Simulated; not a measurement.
# NbN: stress in a strained cell

Aim: deform NbN (equal xx and yy strain of -1 %) and compute stress, forces and field gradients with LAPW, PAW and all-electron datasets made for the crystal.

Computed with an electronic-structure code (DFT PBEsol, scalar-relativistic, unless a step's input says otherwise).

## (1) Starting point

The structure is cubic, space group Fm-3m (No. 225). The conventional cell has a = 4.389 Å, b = 4.389 Å, c = 4.389 Å, α = 90.00°, β = 90.00°, γ = 90.00°. Around Nb (site symmetry m-3m) lie 6 N at 2.19 Å. N (site symmetry m-3m) is surrounded by 6 Nb at 2.19 Å.

Coordinates:

```cif
data_structure
_symmetry_space_group_name_H-M 'P 1'
_symmetry_Int_Tables_number 1
_cell_length_a 3.1035
_cell_length_b 3.1035
_cell_length_c 3.1035
_cell_angle_alpha 60.000
_cell_angle_beta 60.000
_cell_angle_gamma 60.000
_cell_volume 21.14
loop_
_atom_site_label
_atom_site_type_symbol
_atom_site_fract_x
_atom_site_fract_y
_atom_site_fract_z
_atom_site_occupancy
Nb1 Nb 0.50000 0.50000 0.50000 1
N1 N 0.00000 0.00000 0.00000 1
```

Atoms are numbered in the order of the input: Nb1, N2.

## (2) The deformed structure

Space group Fm-3m before, I4/mmm after.

## (3) All-electron LAPW

input.yaml

```yaml
crystal:
  lattice:
    - [0.0, 2.172555, 2.1945]
    - [2.172555, 0.0, 2.1945]
    - [2.172555, 2.172555, 0.0]
  atoms:
    - { symbol: Nb, position: [0.5, 0.5, 0.5] }
    - { symbol: "N", position: [0.0, 0.0, 0.0] }
kpoints:
  mp_grid: { grid: [14, 14, 14] }
  band_path:
    path:
      - [0.0, 0.0, 0.0]
      - [0.0, 0.5, 0.5]
      - [0.25, 0.75, 0.5]
      - [0.0, 0.5, 0.0]
      - [0.0, 0.0, 0.0]
      - [0.5, 0.5, 0.0]
      - [0.3725125, 0.6274875, 0.0]
      - [-0.3725125, 0.3725125, 0.0]
      - [0.0, 0.0, 0.0]
    npoints: 5
scf:
  occupations: { method: fermi_dirac, width: 0.08 }
hamiltonian:
  xc: pbesol
  pseudopotentials: { kind: all_electron, lapw: { basis_error: 0.001 } }
output:
  forces: true
  stress: true
  eigenvalues: true
```

The run is started by

```bash
$ dft run input.yaml --threads 1 --pin off --max-ram 3072MiB --backend cpu --events-out ev --progress --plain --runs-dir out
```

Log, cut to the lines that bear on the results:

```text
LAPW: plane waves up to 9.179 Å⁻¹, error target 1.0e-3 eV per atom; small_component_spin mean_spin; N in spheres of 0.987 Å, 7 of its electrons in bands, Dirac shells []; Nb in spheres of 1.186 Å, 31 of its electrons in bands, Dirac shells []
[...]
Pseudopotentials: kind: all_electron
Pseudopotential: Nb, LAPW, valence charge 31, Koelling and Harmon's equation, gaussian nucleus
Pseudopotential: N, LAPW, valence charge 7, Koelling and Harmon's equation, gaussian nucleus
Functional definition: PBEsol
[...]
Crystal: 2 atoms, lattice volume = 20.716 Å³
Basis set: ecut = 321.02758752830584 eV, 283 PW (Γ), FFT grids on a1−a2, a2, a3, exchange–correlation at level 2
Bands: 23, of which v1, the nominal top of the filled ones, is band 19 counted from 1 (18 counted from 0)
Symmetry: 16 space group operations
Space group: I4/mmm (ITA 139), of the structure as read, at distance tolerance 2.7e-5 Å
k-points: 244 of 2744
[...]
SCF iter   1: F=—  HF=-105379.096534 eV  |F-HF|=—  |Δ(HF+E_count)|=         —  Δρ=1.65e-1  dr2=6.87e0  ethr=1.81e-2  ⟨swp⟩=2.0  Hψ=68022  notcnv=0
[...]
the basis was enlarged: its passes take 111.4 KiB over the memory plan, 1 of 1 planned eigensolver slots
[...]
SCF iter   9: F=-105375.845118 eV  HF=-105375.845118 eV  |F-HF|=7.95e-9  |Δ(HF+E_count)|=   3.92e-7  Δρ=1.02e-5  dr2=1.62e-8  ethr=3.35e-9  ⟨swp⟩=2.0  Hψ=18416  notcnv=0
[...]
NSCF: frozen V_eff on 41 k-points
SCF converged after 9 iterations
Free energy (F): -105375.845118 eV
[...]
E sigma→0 (E₀):  -105375.834988 eV
Entropy (-TS):   -0.020260 eV (-10.130 meV/atom)
Fermi energy:    22.904385 eV
[...]
--- Forces (eV/Å), atoms counted from 1 ---
  atom   1  Nb     0.00000000     0.00000000     0.00000000
  atom   2  N      0.00000000     0.00000000    -0.00000000
[...]
--- Stress (GPa, compression-positive) ---
        6.896598       0.000000       0.000000
        0.000000       6.896598       0.000000
        0.000000       0.000000       1.111078
  P = ⅓ Tr σ = 4.9681 GPa (49.681 kbar)
--- Band table (eV; the first three rows and the last of 244) ---
[...]
```

Run time: 37 s. Hardware: 1 thread of Intel Xeon Platinum 8488C (Sapphire Rapids), shared host; peak memory 0.71 GiB.

Result: pressure 4.97 GPa; no gap.

## (4) PAW with frozen cores

input.yaml

```yaml
crystal:
  lattice:
    - [0.0, 2.172555, 2.1945]
    - [2.172555, 0.0, 2.1945]
    - [2.172555, 2.172555, 0.0]
  atoms:
    - { symbol: Nb, position: [0.5, 0.5, 0.5] }
    - { symbol: "N", position: [0.0, 0.0, 0.0] }
kpoints:
  mp_grid: { grid: [14, 14, 14] }
scf:
  occupations: { method: fermi_dirac, width: 0.08 }
hamiltonian:
  xc: pbesol
  pseudopotentials: { kind: paw }
output:
  forces: true
  stress: true
  eigenvalues: true
  efg: { contact_densities: true }
```

The run is started by

```bash
$ dft run input.yaml --threads 1 --pin off --max-ram 3072MiB --backend cpu --events-out ev --progress --plain --runs-dir out
```

Log, cut to the lines that bear on the results:

```text
Nb: output.efg is read without spin–orbit coupling, which moves field gradients at and beside such atoms by some per cent and up to a factor of two; PAW files take it under magnetization.noncollinear and magnetization.spin_orbit
[...]
Pseudopotentials: kind: paw
Pseudopotential: Nb, paw, valence charge 13, recommended cutoff 420 eV (normal)
Pseudopotential: N, paw, valence charge 5, recommended cutoff 420 eV (normal)
[... 1 set-up line as earlier in the session ...]
[...]
Crystal: 2 atoms, lattice volume = 20.716 Å³
Basis set: ecut = 420 eV, 411 PW (Γ), exchange–correlation on 48×48×48 points (8 copies of the dense FFT grid, shifted against one another)
Bands: 13, of which v1, the nominal top of the filled ones, is band 9 counted from 1 (8 counted from 0)
[... 2 set-up lines as earlier in the session ...]
k-points: 244 of 2744
[...]
  atom   1  Nb     0.00000000     0.00000000    -0.00000000
  atom   2  N     -0.00000000    -0.00000000     0.00000000
[...]
--- Stress (GPa, compression-positive) ---
        6.959633       0.000000       0.000000
        0.000000       6.959633       0.000000
        0.000000      -0.000000       1.164449
  P = ⅓ Tr σ = 5.0279 GPa (50.279 kbar)
--- PAW observables at the nuclei: V_zz in 10²¹ V/m², potentials from the cell's mean, atoms counted from 1 ---
  atom   1  Nb V_zz =    +1.803410   η = 0.0000   by run symmetry: allowed
            electrostatic potential = -6146.168531 V   contact ρ = 540026.833417 e/Å³
  atom   2  N  V_zz =    +0.367415   η = 0.0000   by run symmetry: allowed
            electrostatic potential = -526.367536 V   contact ρ = 1404.311283 e/Å³
--- Band table (eV; the first three rows and the last of 244) ---
  k-point 0: bands = ["-35.2536", "-10.9231", "-10.9231", "-10.9194", "3.2797", "17.5669", "17.6175", "17.6175", "18.8287", "18.9473", "18.9473", "20.7627", "20.8936", "24.4234", "30.2641", "44.0038", "44.0038"]
[...]
```

Run time: 5 s. Hardware: 1 thread of Intel Xeon Platinum 8488C (Sapphire Rapids), shared host; peak memory 0.43 GiB.

Read from it: pressure 5.03 GPa; no gap; Vzz Nb1 1.80 (η = 0.00), N2 0.37 (η = 0.00) (10²¹ V/m²).

## (5) Datasets made for this crystal

Changes to input.yaml since step 4:

```diff
@@ -14,3 +14,3 @@
   xc: pbesol
-  pseudopotentials: { kind: paw }
+  pseudopotentials: { kind: all_electron, datasets: crystal }
 output:
```

The run is started by

```bash
$ dft run input.yaml --threads 1 --pin off --max-ram 3072MiB --backend cpu --events-out ev --progress --plain --runs-dir out
```

Log, cut to the lines that bear on the results:

```text
[...]
band count auto-derived: 15 (N_el = 18.0; filled up to band 9; 13 by the electrons, moments and atoms)
Nb: output.efg is read without spin–orbit coupling, which moves field gradients at and beside such atoms by some per cent and up to a factor of two; PAW files take it under magnetization.noncollinear and magnetization.spin_orbit
[...]
[... 1 set-up line as earlier in the session ...]
Pseudopotential: Nb, paw, valence charge 13, recommended cutoff 360 eV (normal), Koelling and Harmon's equation, gaussian nucleus
Pseudopotential: N, paw, valence charge 5, recommended cutoff 360 eV (normal), Koelling and Harmon's equation, gaussian nucleus
[... 1 set-up line as earlier in the session ...]
[...]
Crystal: 2 atoms, lattice volume = 20.716 Å³
Basis set: ecut = 360 eV, 331 PW (Γ), exchange–correlation on 40×40×40 points (8 copies of the dense FFT grid, shifted against one another)
[...]
--- Forces (eV/Å), atoms counted from 1 ---
  atom   1  Nb     0.00000000    -0.00000000     0.00000000
  atom   2  N     -0.00000000     0.00000000    -0.00000000
[...]
--- Stress (GPa, compression-positive) ---
        6.898897       0.000000       0.000000
        0.000000       6.898897       0.000000
        0.000000       0.000000       1.113183
  P = ⅓ Tr σ = 4.9703 GPa (49.703 kbar)
--- PAW observables at the nuclei: V_zz in 10²¹ V/m², potentials from the cell's mean, atoms counted from 1 ---
  atom   1  Nb V_zz =    +1.863207   η = 0.0000   by run symmetry: allowed
            electrostatic potential = -6144.332634 V   contact ρ = 540081.756970 e/Å³
  atom   2  N  V_zz =    +0.366203   η = 0.0000   by run symmetry: allowed
            electrostatic potential = -525.584326 V   contact ρ = 1404.568787 e/Å³
--- Band table (eV; the first three rows and the last of 244) ---
  k-point 0: bands = ["-33.3292", "-8.9946", "-8.9946", "-8.9911", "5.2069", "19.4914", "19.5420", "19.5420", "20.7517", "20.8706", "20.8706", "22.6829", "22.8134", "26.3600"]
[...]
```

Wall time 14 s (1 thread of Intel Xeon Platinum 8488C (Sapphire Rapids), shared host); peak memory 0.63 GiB.

This run gives: pressure 4.97 GPa; no gap; Vzz Nb1 1.86 (η = 0.00), N2 0.37 (η = 0.00) (10²¹ V/m²).

## (6) Side by side

Stress (GPa, compression positive):

```tsv
method	xx	yy	zz	yz	xz	xy
LAPW	6.90	6.90	1.11	0.00	0.00	0.00
PAW	6.96	6.96	1.16	0.00	0.00	0.00
crystal datasets	6.90	6.90	1.11	0.00	0.00	0.00
```

| method | pressure (GPa) | Vzz Nb1 (10²¹ V/m²) | Vzz N2 (10²¹ V/m²) | SCF cycles, all passes |
| --- | --- | --- | --- | --- |
| LAPW | 4.97 | – | – | 9 |
| PAW | 5.03 | 1.80 | 0.37 | 6 |
| crystal datasets | 4.97 | 1.86 | 0.37 | 8 |

## (7) What came out

| quantity | value |
| --- | --- |
| pressure | LAPW 4.97, PAW 5.03, crystal datasets 4.97 GPa |
| largest shear or deviatoric stress (LAPW) | 3.86 GPa |

The largest part of the stress beyond the pressure is 3.86 GPa in size, in the zz component; the atoms are carried along and not relaxed. No run of the undeformed cell stands beside it, so the pressure holds what the given cell had before the change. PAW: stress within 0.06 GPa of LAPW. Crystal datasets: stress within 0.01 GPa of LAPW.
